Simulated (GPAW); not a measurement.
# Cd2S (P3m1) in GPAW: equation of state

Aim: energy against volume of Cd2S in PBEsol, for its equilibrium volume and stiffness.

All numbers are computed with GPAW 26.7.0; they aren't measurements. Logs are shortened: lines on timing, memory, paths and dates and some standing lists are left out, and cuts for length are marked. The log counts tension as positive stress, the text compression.

### 1 Starting point

The structure is trigonal, space group P3m1 (No. 156). The conventional cell has a = 3.963 Å, b = 3.963 Å, c = 5.809 Å, α = 90.00°, β = 90.00°, γ = 120.00°. Around Cd (site symmetry 3m) lie 1 S at 2.52 Å. Around Cd (site symmetry 3m) lie 3 S at 2.60 Å. S (site symmetry 3m) has 4 Cd at 2.52 to 2.60 Å as nearest neighbours.

The cell comes from a database or a generator and needn't be the stable form of this composition.

### 2 Equation of state, PBEsol

run.py

```python
from ase import Atoms
from ase.eos import EquationOfState
from ase.io import Trajectory
from ase.units import GPa
from gpaw import GPAW, PW, setup_paths

setup_paths.insert(0, '.')

atoms = Atoms(['Cd', 'Cd', 'S'],
              cell=[[3.962670049, 0.0, 0.0],
                    [-1.9813350245, 3.4317729293, 0.0],
                    [0.0, 0.0, 5.809192]],
              scaled_positions=[[0.3333333333, 0.6666666667, 0.932717],
                                [0.6666666667, 0.3333333333, 0.578735],
                                [0.3333333333, 0.6666666667, 0.365705]],
              pbc=True)

traj = Trajectory('eos.traj', 'w')
volumes, energies = [], []
for x in [0.94, 0.96, 0.98, 1.0, 1.02, 1.04, 1.06]:
    a = atoms.copy()
    a.set_cell(atoms.cell * x**(1 / 3), scale_atoms=True)
    calc = GPAW(mode=PW(600),
                xc='PBEsol',
                kpts={'size': (8, 8, 5), 'gamma': True},
                occupations={'name': 'fermi-dirac', 'width': 0.05},
                nbands=26,
                convergence={'density': 1e-05, 'energy': 1e-05},
                maxiter=150,
                txt=f'eos-{x:.2f}.txt')
    a.calc = calc
    energies.append(a.get_potential_energy(force_consistent=True))
    volumes.append(a.get_volume())
    p = -a.get_stress()[:3].mean() / GPa
    calc.write(f'eos-{x:.2f}.gpw')
    traj.write(a)
    print(f'{x:.2f} {volumes[-1]:10.4f} A^3 {energies[-1]:14.6f} eV {p:9.3f} GPa', flush=True)

v0, e0, B = EquationOfState(volumes, energies, eos='birchmurnaghan').fit()
print(f'V0 = {v0:.4f} A^3, E0 = {e0:.6f} eV, B0 = {B / GPa:.2f} GPa')
```

Potentials or basis: PAW data sets generated in the run's folder for this functional, pw.

The run is started by

```console
$ gpaw-setup -f PBEsol Cd S
$ OMP_NUM_THREADS=1 python run.py
```

Log:

```text
__  _  _
 | _ |_)|_||  |
 |__||  | ||/\| - 26.7.0

Input parameters:
  mode=PW(ecut=600.0),
  convergence={'density': 1e-05, 'energy': 1e-05},
  kpts=MonkhorstPack(size=(8, 8, 5), gamma=True),
  maxiter=150,
  nbands=26,
  occupations=Occupations(name='fermi-dirac', width=0.05),
  xc=XC(name='PBEsol')

Diagonalizing LCAO Hamiltonian
Converting LCAO to pw mode

        Cd

            Cd
        S

Atoms  # Å, Bohr magnetons
|   | symbol |         x |        y |        z |    initial magnetic moments |
|---|--------|-----------|----------|----------|-----------------------------|
| 0 |     Cd | -0.000000 | 2.241145 | 5.307723 | ( 0.0000,  0.0000,  0.0000) |
| 1 |     Cd |  1.940888 | 1.120572 | 3.293352 | ( 0.0000,  0.0000,  0.0000) |
| 2 |      S | -0.000000 | 2.241145 | 2.081082 | ( 0.0000,  0.0000,  0.0000) |

Unit cell  # Å
| periodic |         x |        y |        z |  lengths |     angles |
|----------|-----------|----------|----------|----------|------------|
|      yes |  3.881777 | 0.000000 | 0.000000 | 3.881777 |  90.000000 |
|      yes | -1.940888 | 3.361717 | 0.000000 | 3.881777 |  90.000000 |
|      yes |  0.000000 | 0.000000 | 5.690604 | 5.690604 | 120.000000 |

Number of symmetries: 6
Symmetry operations  # r_c * U_cc + t_c -> r_c
|   | kind |            matrix            |
|---|------|------------------------------|
| 0 |  σ   |  1, 1, 0,  0,-1, 0,  0, 0, 1 |
| 1 |  E   |  1, 0, 0,  0, 1, 0,  0, 0, 1 |
| 2 |  C3  |  0, 1, 0, -1,-1, 0,  0, 0, 1 |
| 3 |  σ   |  0,-1, 0, -1, 0, 0,  0, 0, 1 |
| 4 |  σ   | -1, 0, 0,  1, 1, 0,  0, 0, 1 |
| 5 |  C3  | -1,-1, 0,  1, 0, 0,  0, 0, 1 |

BZ-sampling:
  Number of BZ points: 320
  Number of IBZ points: 40

  Monkhorst-Pack size: [8, 8, 5]
  Monkhorst-Pack shift: [0.0625, 0.0625, 0.0]

K-points  # in reciprocal-cell coordinates
|     |                                coordinates |     weight |
|-----|--------------------------------------------|------------|
|   0 | (  0.00000000,   0.00000000,   0.00000000) | 0.00312500 |
|   1 | (  0.00000000,   0.00000000,   0.20000000) | 0.00625000 |
|   2 | (  0.00000000,   0.00000000,   0.40000000) | 0.00625000 |
|   3 | (  0.12500000,   0.00000000,  -0.40000000) | 0.01875000 |
|   4 | (  0.12500000,   0.00000000,  -0.20000000) | 0.01875000 |
|   5 | (  0.12500000,   0.00000000,   0.00000000) | 0.01875000 |
|   6 | (  0.12500000,   0.00000000,   0.20000000) | 0.01875000 |
|   7 | (  0.12500000,   0.00000000,   0.40000000) | 0.01875000 |
|   8 | (  0.25000000,  -0.12500000,   0.00000000) | 0.01875000 |
|   9 | (  0.25000000,  -0.12500000,   0.20000000) | 0.03750000 |
| ... |                                            |            |
|  39 | (  0.50000000,   0.50000000,   0.40000000) | 0.01875000 |

Plane wave coefficients: 2489
Cutoff: 600.0 eV

Spin-components: 1 (collinear spins)
Bands:           26
Projectors:      17
Spin-degeneracy: 2
Datatype:        complex128

Parallelization:
  kpt:    1
  domain: 1
  band:   1

Density:
  Valence electrons: 30.0
  Components: 1
  Grid points: [24 24 35]
  Charge: 0.0  # |e|

Potential:
  Grid points: [24 24 35]

species:
  Cd:
    name:    Cadmium
    Z:       48.0
    valence: 12
    core:    36
    charge:  0.0  # [|e|]
    compensation charges:
      type: gauss
      rc: 0.38  # [Å]
      lmax: 2
    cutoffs:
      filter: 2.12  # [Å]
      core: 2.62  # [Å]
    projectors
    | kind |    occ | energy [eV] | rcut [Å] |
    |------|--------|-------------|----------|
    |   5s |  2.000 |      -5.696 |    1.191 |
    |   5p |  0.000 |      -1.145 |    1.228 |
    |   4d | 10.000 |     -11.735 |    1.164 |
    |    s |        |      21.516 |    1.191 |
    |    p |        |      26.066 |    1.228 |
    |    d |        |      15.476 |    1.164 |

    Using partial waves for Cd as LCAO basis

  S:
    name:    Sulfur
    Z:       16.0
    valence: 6
    core:    10
    charge:  0.0  # [|e|]
    compensation charges:
      type: gauss
      rc: 0.24  # [Å]
      lmax: 2
    cutoffs:
      filter: 1.77  # [Å]
      core: 1.66  # [Å]
    projectors
    | kind |    occ | energy [eV] | rcut [Å] |
    |------|--------|-------------|----------|
    |   3s |  2.000 |     -17.192 |    0.974 |
    |   3p |  4.000 |      -6.978 |    0.979 |
    |    s |        |      10.020 |    0.974 |
    |    p |        |      20.234 |    0.979 |
    |    d |        |       0.000 |    0.900 |

    Using partial waves for S as LCAO basis

Reference energy: -315044.820029  # eV

eigensolver:
  PPCG
  Converge bands: occupied
  niter=2

density mixing:
  MSR1-Mixer
  Pratt-step length: 0.05
  Maximum mixing coefficient: 0.75
  Old densities: 10
  SVD Regularization: 0.005
  Good broyden scale: 1.0
  Trust region scale: 1.0
  Backstep threshold: 4.0
  History deletion threshold: 6.0
  Fourier metric: weight=20.0, sigma=0.015

occupation numbers:
  Fermi-Dirac:
    width: 0.0500  # eV

poisson solver:
  ecut: 4800.0  # eV

xc functional:
  name: PBEsol with 2 nearest neighbor stencil

convergence criteria:
- Maximum integral of absolute [dens]ity change: 1e-05 electrons / valence electron
- Maximum [total energy] change in last 3 cyles: 1e-05 eV / valence electron
- Maximum integral of absolute [eigenst]ate change: 4e-08 eV^2 / valence electron
maximum number of iterations: 150

SCF iterations
|iter     | |      energy | eigst |  dens |
|---------|-|-------------|-------|-------|
|iter:   1| |   -8.401996 | -0.38 |       |
|iter:   2| |   -8.226685 | -2.18 | -1.26 |
|iter:   3| |   -7.713686 | -1.68 | -1.30 |
|iter:   4| |   -7.706808 | -3.42 | -1.77 |
|iter:   5| |   -7.704931 | -3.81 | -2.12 |
|iter:   6| |   -7.704683 | -4.74 | -2.94 |
|iter:   7| |   -7.704685c| -5.97 | -3.42 |
|iter:   8| |   -7.704686c| -6.96 | -3.91 |
|iter:   9| |   -7.704686c| -7.46c| -4.47 |
|iter:  10| |   -7.704686c| -8.05c| -5.03c|

Converged in 10 steps
Energy contributions relative to reference atoms: (reference = -315044.820029)

Energy contributions:
  Kinetic:          19.319844
  Coulomb:         -16.610059
  Zero:              0.257080
  External:          0.000000
  Xc:              -10.670603
  Entropy:          -0.001896
  Spinorbit:         0.000000
  ----------------------------
  Free energy:      -7.705634
  Extrapolated:     -7.704686

dipole moment: (-1.100043, 0.635089, 11.049134)  # |e|*Ang

Fermi level: 4.648
Eigenvalues  # (at kpt = [0.000, 0.000, 0.000])
| band index |      eig [eV] | occ [0-2] |
|------------|---------------|-----------|
|          0 |        -8.424 |     2.000 |
|        ... |               |           |
|          7 |        -3.431 |     2.000 |
|          8 |        -3.431 |     2.000 |
|          9 |        -3.039 |     2.000 |
|         10 |        -3.039 |     2.000 |
|         11 |        -0.113 |     2.000 |
|         12 |         0.668 |     2.000 |
[... 8 lines left out ...]
|         21 |        14.595 |     0.000 |
|         22 |        15.244 |     0.000 |
|        ... |               |           |
|         25 |        16.382 |     0.000 |

Gap: 0.206 eV
Transition (v -> c):
  (s=0, k=27, n=14, [0.38, 0.38, 0.20]) -> (s=0, k=38, n=15, [0.50, 0.50, 0.20])
Direct/indirect transitions are different
Direct gap: 0.594 eV
Transition at: (s=0, k=27, n=14, [0.38, 0.38, 0.20])

Stress tensor  # eV/Ang^3
|         x |         y |        z |
|-----------|-----------|----------|
|  0.004789 | -0.000000 | 0.000000 |
| -0.000000 |  0.004789 | 0.000000 |
|  0.000000 |  0.000000 | 0.001842 |

# Writing to eos-0.94.gpw (mode='')
```

Wall time 7 min (1 thread of Arm Neoverse V1, shared host); peak memory 0.44 GiB.

What came out:

* Equilibrium volume: 24.48 Å³/atom (rough: see the caveat)
* Bulk modulus at fixed shape and positions: 53 GPa (rough)

Energy against volume, from the lowest point:
| volume (Å³/atom) | energy (meV/atom) |
| --- | --- |
| 24.753 | 0.00 |
| 25.280 | 3.55 |
| 25.806 | 10.17 |
| 26.333 | 19.50 |
| 26.860 | 31.22 |
| 27.386 | 45.03 |
| 27.913 | 60.68 |

Caveat: the minimum lies near or beyond the end of the volumes run; the cell was scaled at fixed shape and fractional positions, which overstates the stiffness of a crystal with free parameters, most of all of layers and chains.
